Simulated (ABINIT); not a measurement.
SrTb:

```
Tb Sr
1.0
     3.81533    0.00000    0.00000
    -1.90766    3.30417    0.00000
     0.00000    0.00000    6.35777
Tb Sr
1 1
Direct
  0.33333 0.66667 0.00000
  0.66667 0.33333 0.50000
```

The cell comes from a database or a generator and needn't be the stable form of this composition.

Alike in all runs: program ABINIT 10.8.3 (patched build); functional PBE; potentials or basis JTH PAW PBE v2.0; cutoff 544 eV; k mesh 8 × 8 × 4; occupations fermi-dirac, width 0.05 eV.

The same cell was started in several ways:

| start | free energy over the lowest (meV/atom) | net moment (μB) | site or absolute moments (μB) | gap |
| --- | --- | --- | --- | --- |
| collinear spin, ferromagnetic start of up to 6 μB (run 3 of the same settings) | 0.0 | 6.24 | Tb +5.87; Sr +0.00 | none (metal or under the smearing width) |
| collinear spin, ferromagnetic start of up to 6 μB (run 2 of the same settings) | 1845.8 | 0.13 | Tb +0.10; Sr -0.01 | none (metal or under the smearing width) |
| collinear spin, ferromagnetic start of up to 7 μB | 52.3 | 6.34 | Tb +5.91; Sr +0.01 | none (metal or under the smearing width) |

The spin-polarised runs without a constraint all converged, yet they end up to 1846 meV/atom apart: a converged run can sit in a state that isn't the lowest. A still lower state may exist.

Caveats: the magnetic or orbital state may not be the lowest; spin-orbit coupling is left out, which moves the levels of the heavy elements; without U or exact exchange the f levels are misplaced, which can close gaps and shift moments and volumes; the moment fell far below its start of 6 μB, so a state of higher moment may lie lower in energy (some runs).

Cost: 3 timed runs behind this (PBE single point; inputs of 2 atoms) needed 7.3 to 7.8 min of wall time each, on one thread of Arm Neoverse V2. Launch command of the longest: `abinit run.abi > log 2>&1`. The hosts were shared, so the times are rough.
